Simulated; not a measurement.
# Al2O3: energy over two strains, part 2 of 4

Aim: map the energy of Al₂O₃ (Cmc2_1, No. 36; 10 atoms in the cell) over two coordinates, and find its wells, ridges and stiffness.

DFT PBE, scalar-relativistic, plane waves, PAW. Earlier steps stand in the parts before.

**3. The relaxation**

Input file input.yaml:

```yaml
crystal:
  lattice:
    - [4.83555843, -2.75216853, 0.0]
    - [4.83555843, 2.75216853, 0.0]
    - [0.0, 0.0, 4.92453293]
  atoms:
    - { symbol: Al, position: [0.99232898, 0.67136322, 0.93177223] }
    - { symbol: Al, position: [0.32863678, 0.00767102, 0.93177223] }
    - { symbol: Al, position: [0.67136322, 0.99232898, 0.43177223] }
    - { symbol: Al, position: [0.00767102, 0.32863678, 0.43177223] }
    - { symbol: O, position: [0.78089821, 0.21910179, 0.4891512] }
    - { symbol: O, position: [0.89893713, 0.65883601, 0.58752217] }
    - { symbol: O, position: [0.34116399, 0.10106287, 0.58752217] }
    - { symbol: O, position: [0.65883601, 0.89893713, 0.08752217] }
    - { symbol: O, position: [0.10106287, 0.34116399, 0.08752217] }
    - { symbol: O, position: [0.21910179, 0.78089821, 0.9891512] }
basis:
  ecutwfc: 520.0
kpoints:
  mp_grid: { grid: [6, 6, 6] }
hamiltonian:
  xc: pbe
  pseudopotentials: { kind: paw, paw: { folder: soft_1 } }
scf:
  occupations: { method: gaussian, width: 0.02 }
output:
  forces: true
  stress: true
  eigenvalues: true
relax:
  adjacent_minimum: "off"
  f_tol: 0.005
  max_steps: 80
  cell: { stress_tol: 0.05 }
```

On the command line:

```console
$ dft run input.yaml --threads 4 --pin off --max-ram 8192MiB --backend cpu --events-out ev --progress --plain --runs-dir out
```

Output:

```text
Warning: RAYON_NUM_THREADS=4 ignored (pool sized by the plan → 4); use --threads N
Engine: dft, x86_64-unknown-linux-gnu
Pseudopotentials: kind: paw
Pseudopotential: Al, paw, valence charge 3, recommended cutoff 420 eV (normal), <dir>
Pseudopotential: O, paw, valence charge 6, recommended cutoff 420 eV (normal), <dir>
Functional definition: PBE
  parameter kappa = 0.804
  parameter beta = 0.06672455060314922
  exchange = pbe_x(kappa = kappa, mu = beta*pi^2/3)
  correlation = pbe_c(beta = beta)
Crystal: 10 atoms, lattice volume = 131.074 Å³
Basis set: ecut = 520 eV, 3517 PW (Γ), exchange–correlation on 90×90×80 points (8 copies of the dense FFT grid, shifted against one another)
Bands: 34, of which v1, the nominal top of the filled ones, is band 24 counted from 1 (23 counted from 0)
Symmetry: 4 space group operations
Space group: Cmc21 (ITA 36), of the structure as read, at distance tolerance 5.1e-5 Å
k-points: 52 of 216 (time reversal used)
Non-local potential: Al, projectors of the file, l = 0: 2, l = 1: 2, l = 2: 1
Non-local potential: O, projectors of the file, l = 0: 2, l = 1: 2, l = 2: 1
PAW form: soft (Blöchl's): semilocal exchange-correlation on the pseudo side does not see the compensation charge
PAW one-centre angular grid: Al, 110 points (default); XC on 64 Gauss nodes
PAW one-centre angular grid: O, 110 points (default); XC on 64 Gauss nodes
Initial density: superposition of atomic densities (chi_scale 0.1, normalization cell, long waves kept (reshape's long-wave potential 0.01 eV rms))
Initial wavefunctions: pseudopotential atomic-orbital guess
Functional: x = pbe(κ = 0.804, μ = 0.2195149727645171), c = pbe(β = 0.06672455060314922)
SCF iter   1: F=—  HF=-5575.048636 eV  |F-HF|=—  |Δ(HF+E_count)|=         —  Δρ=1.27e-1  dr2=2.16e1  ethr=3.10e-3  ⟨swp⟩=6.3  Hψ=8375  notcnv=0  defer=18
preconditioner: auto → Resta (q_TF=auto, 2.308 Å⁻¹)  ε∞=2.8  [insulator: Δε(μ)=6.162 eV  Ē_g=16.901 eV  σ=0.020 eV  W_gap=1.00  n_scr=26 (ndim 8)  ℏωp=22.5 eV  f_vac=0.032  D(μ)=0.00/eV (n_scr^D=0)  ε∞_Penn≈2.8]
SCF iter   2: F=—  HF=-5569.318148 eV  |F-HF|=—  |Δ(HF+E_count)|=    5.73e0  Δρ=4.70e-2  dr2=1.23e0  ethr=3.10e-3  ⟨swp⟩=3.2  Hψ=4409  notcnv=0  defer=144
SCF iter   3: F=—  HF=-5569.153106 eV  |F-HF|=—  |Δ(HF+E_count)|=   1.65e-1  Δρ=2.16e-2  dr2=4.15e-1  ethr=2.57e-3  ⟨swp⟩=2.0  Hψ=2558  notcnv=0  defer=146
SCF iter   4: F=—  HF=-5569.172241 eV  |F-HF|=—  |Δ(HF+E_count)|=   1.91e-2  Δρ=6.94e-3  dr2=4.74e-2  ethr=8.64e-4  ⟨swp⟩=2.7  Hψ=2876  notcnv=0  defer=146
SCF iter   5: F=—  HF=-5569.164656 eV  |F-HF|=—  |Δ(HF+E_count)|=   7.58e-3  Δρ=1.50e-3  dr2=2.34e-3  ethr=9.87e-5  ⟨swp⟩=3.0  Hψ=3748  notcnv=0  defer=146
SCF iter   6: F=—  HF=-5569.169123 eV  |F-HF|=—  |Δ(HF+E_count)|=   4.47e-3  Δρ=3.65e-4  dr2=1.70e-4  ethr=4.87e-6  ⟨swp⟩=2.5  Hψ=3050  notcnv=0  defer=146
SCF iter   7: F=—  HF=-5569.169295 eV  |F-HF|=—  |Δ(HF+E_count)|=   1.72e-4  Δρ=5.03e-5  dr2=5.74e-6  ethr=3.54e-7  ⟨swp⟩=2.0  Hψ=2927  notcnv=0  defer=146
SCF iter   8: F=—  HF=-5569.169293 eV  |F-HF|=—  |Δ(HF+E_count)|=   2.24e-6  Δρ=1.06e-5  dr2=1.71e-7  ethr=1.20e-8  ⟨swp⟩=2.0  Hψ=2801  notcnv=0  defer=146
SCF iter   9: F=-5569.169293 eV  HF=-5569.169293 eV  |F-HF|=6.71e-9  |Δ(HF+E_count)|=   3.52e-7  Δρ=1.85e-6  dr2=4.70e-9  ethr=2.08e-10  ⟨swp⟩=12.6  Hψ=8991  notcnv=0
SCF 1 converged in 9 iterations: F = -5569.169293 eV  dr2 = 4.70e-9
relax step   1: F+E_penalty+E_count = -5569.16929289 eV  Δ(F+E_penalty+E_count) = +0.000e0 eV  max|allowed force component| = 1.452e-1 eV/Å  Δτ_max = 0.0000 Å  P = +4.650 GPa  Ω = 131.074 Å³  (9 SCF iters, dr2 threshold 1.00e-7 eV, accepted)
Crystal: 10 atoms, lattice volume = 132.981 Å³
Basis set: ecut = 520 eV, 3571 PW (Γ), exchange–correlation on 90×90×80 points (8 copies of the dense FFT grid, shifted against one another)
Initial density: handed on by an earlier stage of this run
Initial wavefunctions: those handed on with the density
iter 1 solved again at ethr=2.21e-5 eV; its pass at ethr=3.10e-3 eV (dr2=1.06e-2 eV) is discarded
SCF iter   1: F=—  HF=-5569.212563 eV  |F-HF|=—  |Δ(HF+E_count)|=         —  Δρ=2.89e-3  dr2=1.04e-2  ethr=2.21e-5  ⟨swp⟩=2.9  Hψ=7895  notcnv=0
preconditioner: auto → Resta (q_TF=auto, 2.302 Å⁻¹)  ε∞=3.1  [insulator: Δε(μ)=4.252 eV  Ē_g=15.437 eV  σ=0.020 eV  W_gap=1.00  n_scr=26 (ndim 8)  ℏωp=22.3 eV  f_vac=0.128  D(μ)=0.00/eV (n_scr^D=0)  ε∞_Penn≈3.1]
SCF iter   2: F=—  HF=-5569.209708 eV  |F-HF|=—  |Δ(HF+E_count)|=   2.85e-3  Δρ=8.66e-4  dr2=6.54e-4  ethr=2.16e-5  ⟨swp⟩=2.0  Hψ=3224  notcnv=0
SCF iter   3: F=—  HF=-5569.209607 eV  |F-HF|=—  |Δ(HF+E_count)|=   1.01e-4  Δρ=4.06e-4  dr2=2.50e-4  ethr=1.36e-6  ⟨swp⟩=2.0  Hψ=2622  notcnv=0
SCF iter   4: F=—  HF=-5569.209618 eV  |F-HF|=—  |Δ(HF+E_count)|=   1.15e-5  Δρ=1.41e-4  dr2=2.43e-5  ethr=5.22e-7  ⟨swp⟩=3.0  Hψ=3004  notcnv=0
SCF iter   5: F=—  HF=-5569.209620 eV  |F-HF|=—  |Δ(HF+E_count)|=   1.21e-6  Δρ=5.87e-5  dr2=4.66e-6  ethr=5.07e-8  ⟨swp⟩=2.5  Hψ=2811  notcnv=0
SCF iter   6: F=-5569.209622 eV  HF=-5569.209622 eV  |F-HF|=2.75e-7  |Δ(HF+E_count)|=   2.27e-6  Δρ=1.53e-5  dr2=4.17e-7  ethr=2.08e-9  ⟨swp⟩=7.2  Hψ=8603  notcnv=0
SCF 2 converged in 6 iterations: F = -5569.209622 eV  dr2 = 4.17e-7
relax step   2: F+E_penalty+E_count = -5569.20962215 eV  Δ(F+E_penalty+E_count) = -4.033e-2 eV  max|allowed force component| = 7.476e-2 eV/Å  Δτ_max = 0.0057 Å  P = +2.559 GPa  Ω = 132.981 Å³  energy of the carried Pulay correction = -1.606e-4 eV  (6 SCF iters, dr2 threshold 1.00e-6 eV, accepted)
Crystal: 10 atoms, lattice volume = 135.419 Å³
Basis set: ecut = 520 eV, 3627 PW (Γ), exchange–correlation on 90×90×80 points (8 copies of the dense FFT grid, shifted against one another)
iter 1 solved again at ethr=3.32e-5 eV; its pass at ethr=3.10e-3 eV (dr2=1.60e-2 eV) is discarded
SCF iter   1: F=—  HF=-5569.233038 eV  |F-HF|=—  |Δ(HF+E_count)|=         —  Δρ=3.53e-3  dr2=1.59e-2  ethr=3.32e-5  ⟨swp⟩=3.5  Hψ=8194  notcnv=0
preconditioner: auto → Resta (q_TF=auto, 2.295 Å⁻¹)  ε∞=3.1  [insulator: Δε(μ)=4.150 eV  Ē_g=15.294 eV  σ=0.020 eV  W_gap=1.00  n_scr=26 (ndim 8)  ℏωp=22.1 eV  f_vac=0.132  D(μ)=0.00/eV (n_scr^D=0)  ε∞_Penn≈3.1]
SCF iter   2: F=—  HF=-5569.228712 eV  |F-HF|=—  |Δ(HF+E_count)|=   4.33e-3  Δρ=1.08e-3  dr2=1.04e-3  ethr=3.32e-5  ⟨swp⟩=2.0  Hψ=3225  notcnv=0
SCF iter   3: F=—  HF=-5569.228587 eV  |F-HF|=—  |Δ(HF+E_count)|=   1.24e-4  Δρ=5.04e-4  dr2=3.94e-4  ethr=2.16e-6  ⟨swp⟩=2.0  Hψ=2671  notcnv=0
SCF iter   4: F=—  HF=-5569.228594 eV  |F-HF|=—  |Δ(HF+E_count)|=   6.12e-6  Δρ=1.62e-4  dr2=3.25e-5  ethr=8.21e-7  ⟨swp⟩=3.0  Hψ=3016  notcnv=0
SCF iter   5: F=—  HF=-5569.228598 eV  |F-HF|=—  |Δ(HF+E_count)|=   4.05e-6  Δρ=7.75e-5  dr2=7.70e-6  ethr=6.78e-8  ⟨swp⟩=2.0  Hψ=2808  notcnv=0
SCF iter   6: F=-5569.228601 eV  HF=-5569.228600 eV  |F-HF|=3.61e-7  |Δ(HF+E_count)|=   2.85e-6  Δρ=2.52e-5  dr2=9.71e-7  ethr=2.08e-9  ⟨swp⟩=5.2  Hψ=8640  notcnv=0
SCF 3 converged in 6 iterations: F = -5569.228601 eV  dr2 = 9.71e-7
relax step   3: F+E_penalty+E_count = -5569.22860082 eV  Δ(F+E_penalty+E_count) = -1.898e-2 eV  max|allowed force component| = 1.198e-2 eV/Å  Δτ_max = 0.0077 Å  P = +0.107 GPa  Ω = 135.419 Å³  energy of the carried Pulay correction = -3.625e-4 eV  (6 SCF iters, dr2 threshold 1.00e-6 eV, accepted)
Crystal: 10 atoms, lattice volume = 135.532 Å³
Basis set: ecut = 520 eV, 3631 PW (Γ), exchange–correlation on 90×90×80 points (8 copies of the dense FFT grid, shifted against one another)
iter 1 solved again at ethr=9.89e-8 eV; its pass at ethr=3.10e-3 eV (dr2=4.75e-5 eV) is discarded
SCF iter   1: F=—  HF=-5569.228705 eV  |F-HF|=—  |Δ(HF+E_count)|=         —  Δρ=1.79e-4  dr2=4.45e-5  ethr=9.89e-8  ⟨swp⟩=2.8  Hψ=7173  notcnv=0
preconditioner: auto → Resta (q_TF=auto, 2.295 Å⁻¹)  ε∞=3.1  [insulator: Δε(μ)=4.167 eV  Ē_g=15.313 eV  σ=0.020 eV  W_gap=1.00  n_scr=26 (ndim 8)  ℏωp=22.1 eV  f_vac=0.128  D(μ)=0.00/eV (n_scr^D=0)  ε∞_Penn≈3.1]
SCF iter   2: F=—  HF=-5569.228658 eV  |F-HF|=—  |Δ(HF+E_count)|=   4.71e-5  Δρ=7.04e-5  dr2=6.16e-6  ethr=9.27e-8  ⟨swp⟩=2.0  Hψ=2701  notcnv=0
SCF iter   3: F=—  HF=-5569.228678 eV  |F-HF|=—  |Δ(HF+E_count)|=   2.03e-5  Δρ=3.13e-5  dr2=1.77e-6  ethr=1.28e-8  ⟨swp⟩=2.0  Hψ=2705  notcnv=0
SCF iter   4: F=—  HF=-5569.228678 eV  |F-HF|=—  |Δ(HF+E_count)|=   3.74e-7  Δρ=9.74e-6  dr2=1.17e-7  ethr=3.69e-9  ⟨swp⟩=2.9  Hψ=2980  notcnv=0
SCF iter   5: F=-5569.228679 eV  HF=-5569.228679 eV  |F-HF|=6.61e-10  |Δ(HF+E_count)|=   6.35e-8  Δρ=5.57e-6  dr2=3.67e-8  ethr=8.00e-11  ⟨swp⟩=5.6  Hψ=7065  notcnv=0
SCF 4 converged in 5 iterations: F = -5569.228679 eV  dr2 = 3.67e-8
relax step   4: F+E_penalty+E_count = -5569.22867855 eV  Δ(F+E_penalty+E_count) = -7.773e-5 eV  max|allowed force component| = 7.528e-3 eV/Å  Δτ_max = 0.0010 Å  P = -0.002 GPa  Ω = 135.532 Å³  energy of the carried Pulay correction = -3.718e-4 eV  (5 SCF iters, dr2 threshold 3.84e-8 eV, accepted)
Crystal: 10 atoms, lattice volume = 135.619 Å³
Basis set: ecut = 520 eV, 3639 PW (Γ), exchange–correlation on 90×90×80 points (8 copies of the dense FFT grid, shifted against one another)
iter 1 solved again at ethr=6.75e-7 eV; its pass at ethr=3.10e-3 eV (dr2=3.24e-4 eV) is discarded
SCF iter   1: F=—  HF=-5569.228870 eV  |F-HF|=—  |Δ(HF+E_count)|=         —  Δρ=5.09e-4  dr2=3.58e-4  ethr=6.75e-7  ⟨swp⟩=2.6  Hψ=6875  notcnv=0
preconditioner: auto → Resta (q_TF=auto, 2.295 Å⁻¹)  ε∞=3.1  [insulator: Δε(μ)=4.171 eV  Ē_g=15.313 eV  σ=0.020 eV  W_gap=1.00  n_scr=26 (ndim 8)  ℏωp=22.1 eV  f_vac=0.128  D(μ)=0.00/eV (n_scr^D=0)  ε∞_Penn≈3.1]
SCF iter   2: F=—  HF=-5569.228774 eV  |F-HF|=—  |Δ(HF+E_count)|=   9.53e-5  Δρ=2.59e-4  dr2=9.97e-5  ethr=6.75e-7  ⟨swp⟩=2.3  Hψ=2484  notcnv=0
SCF iter   3: F=—  HF=-5569.228712 eV  |F-HF|=—  |Δ(HF+E_count)|=   6.20e-5  Δρ=5.80e-5  dr2=3.54e-6  ethr=2.08e-7  ⟨swp⟩=2.2  Hψ=2426  notcnv=0
SCF iter   4: F=—  HF=-5569.228734 eV  |F-HF|=—  |Δ(HF+E_count)|=   2.13e-5  Δρ=3.51e-5  dr2=1.21e-6  ethr=7.36e-9  ⟨swp⟩=2.0  Hψ=2929  notcnv=0
SCF iter   5: F=—  HF=-5569.228734 eV  |F-HF|=—  |Δ(HF+E_count)|=   1.16e-7  Δρ=6.28e-6  dr2=4.24e-8  ethr=2.53e-9  ⟨swp⟩=2.0  Hψ=2680  notcnv=0
SCF iter   6: F=—  HF=-5569.228734 eV  |F-HF|=—  |Δ(HF+E_count)|=   5.51e-8  Δρ=4.76e-6  dr2=2.32e-8  ethr=8.83e-11  ⟨swp⟩=2.0  Hψ=2808  notcnv=0
SCF iter   7: F=-5569.228734 eV  HF=-5569.228734 eV  |F-HF|=9.79e-10  |Δ(HF+E_count)|=   2.33e-9  Δρ=5.67e-7  dr2=3.23e-10  ethr=7.38e-12  ⟨swp⟩=3.8  Hψ=6984  notcnv=0
SCF 5 converged in 7 iterations: F = -5569.228734 eV  dr2 = 3.23e-10
relax step   5: F+E_penalty+E_count = -5569.22873376 eV  Δ(F+E_penalty+E_count) = -5.521e-5 eV  max|allowed force component| = 4.136e-3 eV/Å  Δτ_max = 0.0066 Å  P = +0.008 GPa  Ω = 135.619 Å³  energy of the carried Pulay correction = -3.789e-4 eV  (7 SCF iters, dr2 threshold 3.54e-9 eV, accepted)
Initial wavefunctions: pseudopotential atomic-orbital guess (no wavefunctions were taken with the density)
iter 1 solved again at ethr=2.89e-7 eV; its pass at ethr=3.10e-3 eV (dr2=1.39e-4 eV) is discarded
SCF iter   1: F=—  HF=-5569.229067 eV  |F-HF|=—  |Δ(HF+E_count)|=         —  Δρ=4.80e-5  dr2=1.66e-7  ethr=2.89e-7  ⟨swp⟩=3.2  Hψ=14243  notcnv=0
preconditioner: auto → Resta (q_TF=auto, 2.295 Å⁻¹)  ε∞=3.1  [insulator: Δε(μ)=4.170 eV  Ē_g=15.313 eV  σ=0.020 eV  W_gap=1.00  n_scr=26 (ndim 8)  ℏωp=22.1 eV  f_vac=0.128  D(μ)=0.00/eV (n_scr^D=0)  ε∞_Penn≈3.1]
SCF iter   2: F=—  HF=-5569.229024 eV  |F-HF|=—  |Δ(HF+E_count)|=   4.31e-5  Δρ=2.42e-5  dr2=4.41e-8  ethr=3.45e-10  ⟨swp⟩=2.1  Hψ=3033  notcnv=0
SCF iter   3: F=—  HF=-5569.229045 eV  |F-HF|=—  |Δ(HF+E_count)|=   2.16e-5  Δρ=2.89e-6  dr2=5.26e-9  ethr=9.19e-11  ⟨swp⟩=2.0  Hψ=3005  notcnv=0
SCF iter   4: F=-5569.229046 eV  HF=-5569.229046 eV  |F-HF|=3.90e-10  |Δ(HF+E_count)|=   5.40e-8  Δρ=4.04e-7  dr2=6.19e-11  ethr=1.00e-12  ⟨swp⟩=3.9  Hψ=7553  notcnv=0
SCF 6 converged in 4 iterations: F = -5569.229046 eV  dr2 = 6.19e-11
relax step   6: F+E_penalty+E_count = -5569.22904555 eV  Δ(F+E_penalty+E_count) = -3.118e-4 eV  max|allowed force component| = 4.163e-3 eV/Å  Δτ_max = 0.0000 Å  P = +0.003 GPa  Ω = 135.619 Å³  stress off target by 1.77e-2 GPa  SCF on the basis re-selected at this cell (its energy is not comparable with the rows above)  (4 SCF iters)
basis re-selected at this cell: Δ(F+E_penalty+E_count) = -3.118e-4 eV, ΔP = -0.005 GPa vs the last step (what re-selecting the basis moved, of the pressure what is left beyond the Pulay correction that the steps carried, after the strain that the cell walked since its last selection, with what the two solves' SCF thresholds leave and, on support functions, any second-order correction that the steps lacked; it is no measure of the basis error at this ecutwfc). This SCF's stress stands 1.77e-2 GPa from its target on what of the cell is left free (relax.cell.stress_tol is 5.00e-2 GPa) and its largest allowed force component is 4.16e-3 eV/Å (relax.f_tol is 5.00e-3 eV/Å): within both
SCF converged after 4 iterations
Free energy (F): -5569.229046 eV
Harris-Foulkes:  -5569.229046 eV  (|F-HF|=3.90e-10)
Internal energy: -5569.229046 eV  (E = F + TS)
E sigma→0 (E₀):  -5569.229046 eV
Fermi energy:    4.500962 eV
--- Per-component energies (eV) ---
  E_band       = -186.759458
  E_kinetic    = 1123.527389
  E_local      = -2972.518576  (includes V_loc(G=0)·N_el)
  E_nonlocal   = 354.753750
  E_hartree    = 1128.996600
  E_xc         = -585.192835
  E_vxc        = -670.770124  (∫ρ·V_xc dr)
  E_paw        = -2858.953110  (= ΣΔE_a)
  E_vpaw       = -279.746302  (= ΣTr[D̂ρ^β])
  E_aug_tail   = 0.001291  (compensation charges beyond the density's cutoff)
  E_ewald      = -1759.843554
  E_smearing   = -0.000000  (= −TS)
  E_closure    = 0.000000  (closes the sum)
  Σ components = -5569.229046   (vs F -5569.229046, Δ=0.00e0)
--- Forces (eV/Å), atoms counted from 1 ---
  atom   1  Al    -0.00416297    -0.00340995    -0.00281356
  atom   2  Al     0.00416297    -0.00340995    -0.00281356
  atom   3  Al    -0.00416297     0.00340995    -0.00281356
  atom   4  Al     0.00416297     0.00340995    -0.00281356
  atom   5  O     -0.00000000    -0.00113241     0.00383020
  atom   6  O      0.00098208    -0.00005172     0.00089825
  atom   7  O     -0.00098208    -0.00005172     0.00089825
  atom   8  O      0.00098208     0.00005172     0.00089825
  atom   9  O     -0.00098208     0.00005172     0.00089825
  atom  10  O      0.00000000     0.00113241     0.00383020
  max |Σ_I F_I| component: 8.54e-7 eV/Å
--- Stress (GPa, compression-positive) ---
        0.017735       0.000000      -0.000000
        0.000000       0.000323       0.000000
       -0.000000       0.000000      -0.009264
  P = ⅓ Tr σ = 0.0029 GPa (0.029 kbar)
--- Band table (eV; the first three rows and the last of 52) ---
  k-point 0: bands = ["-16.0248", "-14.9664", "-14.9439", "-14.8343", "-13.3260", "-13.2992", "-3.5501", "-3.3429", "-3.3189", "-2.0066", "-1.7009", "-1.4976", "-0.6200", "-0.5978", "-0.4747", "-0.0573", "0.7509", "0.7673", "0.9414", "1.0227", "1.6009", "1.9678", "2.3970", "2.4160", "6.5859", "11.0134", "11.0388", "11.4031", "11.6300", "11.7443", "12.2855", "12.3185", "12.6806", "12.7483"]
  k-point 1: bands = ["-15.9623", "-15.0296", "-14.9552", "-14.8407", "-13.3221", "-13.2976", "-3.4964", "-3.4798", "-3.3423", "-1.9089", "-1.4632", "-1.4334", "-0.6684", "-0.5715", "-0.4864", "-0.2665", "0.7654", "0.7767", "0.8754", "0.9064", "1.7023", "1.9581", "2.3766", "2.3888", "6.9654", "10.8057", "11.0815", "11.1442", "11.3691", "11.8422", "11.9395", "12.1630", "12.6492", "12.9613"]
  k-point 2: bands = ["-15.7860", "-15.2510", "-14.9263", "-14.8600", "-13.3124", "-13.2969", "-3.7503", "-3.7178", "-2.7665", "-1.6675", "-1.4288", "-1.1154", "-0.8411", "-0.8383", "-0.6522", "-0.3013", "0.7503", "0.7662", "0.7839", "0.8227", "1.8886", "1.9797", "2.3233", "2.3295", "7.8727", "10.0332", "10.5612", "10.8172", "11.2499", "11.7191", "11.7833", "12.5098", "12.6247", "13.1949"]
  k-point 51: bands = ["-15.4750", "-15.4750", "-14.9069", "-14.9069", "-13.3834", "-13.3834", "-3.4787", "-3.4787", "-2.2557", "-2.2557", "-1.0787", "-1.0787", "-0.7662", "-0.7662", "-0.5470", "-0.5470", "0.1332", "0.1332", "1.1059", "1.1059", "1.7156", "1.7156", "2.2116", "2.2116", "9.9264", "9.9264", "10.4092", "10.4092", "10.8203", "10.8203", "12.1572", "12.1572", "13.2753", "13.2753"]
--- Relaxed structure (5 steps of the walk, 5 accepted, 1 SCFs on fresh bases) ---
  F+E_penalty+E_count = -5569.22904555 eV   max|allowed force component| = 4.163e-3 eV/Å   (the final SCF, on the basis selected at the relaxed cell)
  cell:  # Å, volume = 135.6189 Å³
    - [4.873493226896446, -2.788801744342901, 0.0]
    - [4.873493226896446, 2.788801744342901, 0.0]
    - [0.0, 0.0, 4.989214078530923]
  atoms:
    - { symbol: Al, position: [0.9912209832345191, 0.6720486691948369, 0.9318866419186924] }
    - { symbol: Al, position: [0.32795133080516314, 0.008779016765480735, 0.9318866419186924] }
    - { symbol: Al, position: [0.6720486691948369, 0.9912209832345191, 0.4318866419186925] }
    - { symbol: Al, position: [0.008779016765480735, 0.32795133080516314, 0.4318866419186925] }
    - { symbol: O, position: [0.7833406966004668, 0.2166593033995331, 0.48620956757710715] }
    - { symbol: O, position: [0.8969511330388448, 0.6583411883678333, 0.5888785742927538] }
    - { symbol: O, position: [0.3416588116321667, 0.10304886696115527, 0.5888785742927538] }
    - { symbol: O, position: [0.6583411883678333, 0.8969511330388448, 0.08887857429275384] }
    - { symbol: O, position: [0.10304886696115527, 0.3416588116321667, 0.08887857429275384] }
    - { symbol: O, position: [0.2166593033995331, 0.7833406966004668, 0.9862095675771073] }
```

Run time: 36 s. Hardware: 4 threads of Intel Xeon Gold 6455B (Sapphire Rapids), shared host; peak memory 0.69 GiB.

The steps of the relaxation:

```
step  energy from step 1 (eV/cell)  largest force component (eV/Å)  pressure (GPa)  volume (Å³)
   1                        0.0000                          0.1452            4.65       131.07
   2                       -0.0403                          0.0748            2.56       132.98
   3                       -0.0593                          0.0120            0.11       135.42
   4                       -0.0594                          0.0075            0.00       135.53
   5                       -0.0594                          0.0041            0.01       135.62
   6                       -0.0598                          0.0042            0.00       135.62
```

Step 1 is the start. Step 6 repeats the geometry before it on a plane-wave basis chosen anew for that cell, so its energy need not be comparable with the rows above.

Lengths and angles in the start's conventional setting:

|  | before | after | change |
| --- | --- | --- | --- |
| a (Å) | 9.671 | 9.747 | +0.8 % |
| b (Å) | 5.504 | 5.578 | +1.3 % |
| c (Å) | 4.925 | 4.989 | +1.3 % |
| volume (Å³/atom) | 13.11 | 13.56 | +3.5 % |
| shortest distance (Å) | 1.682 | 1.693 | +0.7 % |
| space group (0.01 Å) | Cmc2_1 | Cmc2_1 | same |

Forces and stress were held to the start's 4 operations: a distortion of lower symmetry was not tested.

(Part 2 of 4 ends here.)
